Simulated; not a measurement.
# LiGa3: the cost of one run


## 1. The system as given

Symmetry: I4/mmm, No. 139, tetragonal system. Conventional cell: a = 3.978 Å, b = 3.978 Å, c = 8.144 Å, α = 90.00°, β = 90.00°, γ = 90.00°. Li (site symmetry 4/mmm) has 12 Ga at 2.81 to 2.85 Å as nearest neighbours. Ga (site symmetry -4m2) has 8 Ga at 2.81 to 2.85 Å and 4 Li at 2.85 Å as nearest neighbours. Around Ga (site symmetry 4/mmm) lie 4 Li at 2.81 Å and 8 Ga at 2.85 Å.

Structure file:

```xyz
4
Lattice="-1.9892 1.9892 4.0721 1.9892 -1.9892 4.0721 1.9892 1.9892 -4.0721" Properties=species:S:1:pos:R:3 pbc="T T T"
Li    0.0000    0.0000    0.0000
Ga    0.0000    1.9892    2.0361
Ga    1.9892    0.0000    2.0361
Ga    0.0000    0.0000    4.0721
```

The structure comes from the Materials Project (structure only).

## 2. Another functional, on a distorted cell: PBEsol

What differs from the listed cell: strain xx, yy, zz, yz, xz, xy = +4.1, +4.1, +5.6, +0.0, +0.0, +0.0 %.

Input file input.yaml:

```yaml
crystal:
  lattice:
    - [-2.0698019886, 2.0698019886, 4.2981961121]
    - [2.0698019886, -2.0698019886, 4.2981961121]
    - [2.0698019886, 2.0698019886, -4.2981961121]
  atoms:
    - { symbol: Li, position: [0.0, 0.0, 0.0] }
    - { symbol: Ga, position: [0.75, 0.25, 0.5] }
    - { symbol: Ga, position: [0.25, 0.75, 0.5] }
    - { symbol: Ga, position: [0.5, 0.5, 0.0] }
basis:
  ecutwfc: 420
kpoints:
  mp_grid: { grid: [14, 14, 14] }
hamiltonian:
  xc: pbesol
scf:
  occupations: { method: gaussian, width: 0.1 }
output:
  forces: true
  stress: true
  eigenvalues: true
  populations: true
```

**Question.** How long does this run take on 1 thread of an x86-64 CPU, shared host, and how much memory does it need?

About 17 s, with a peak of 0.66 GiB.
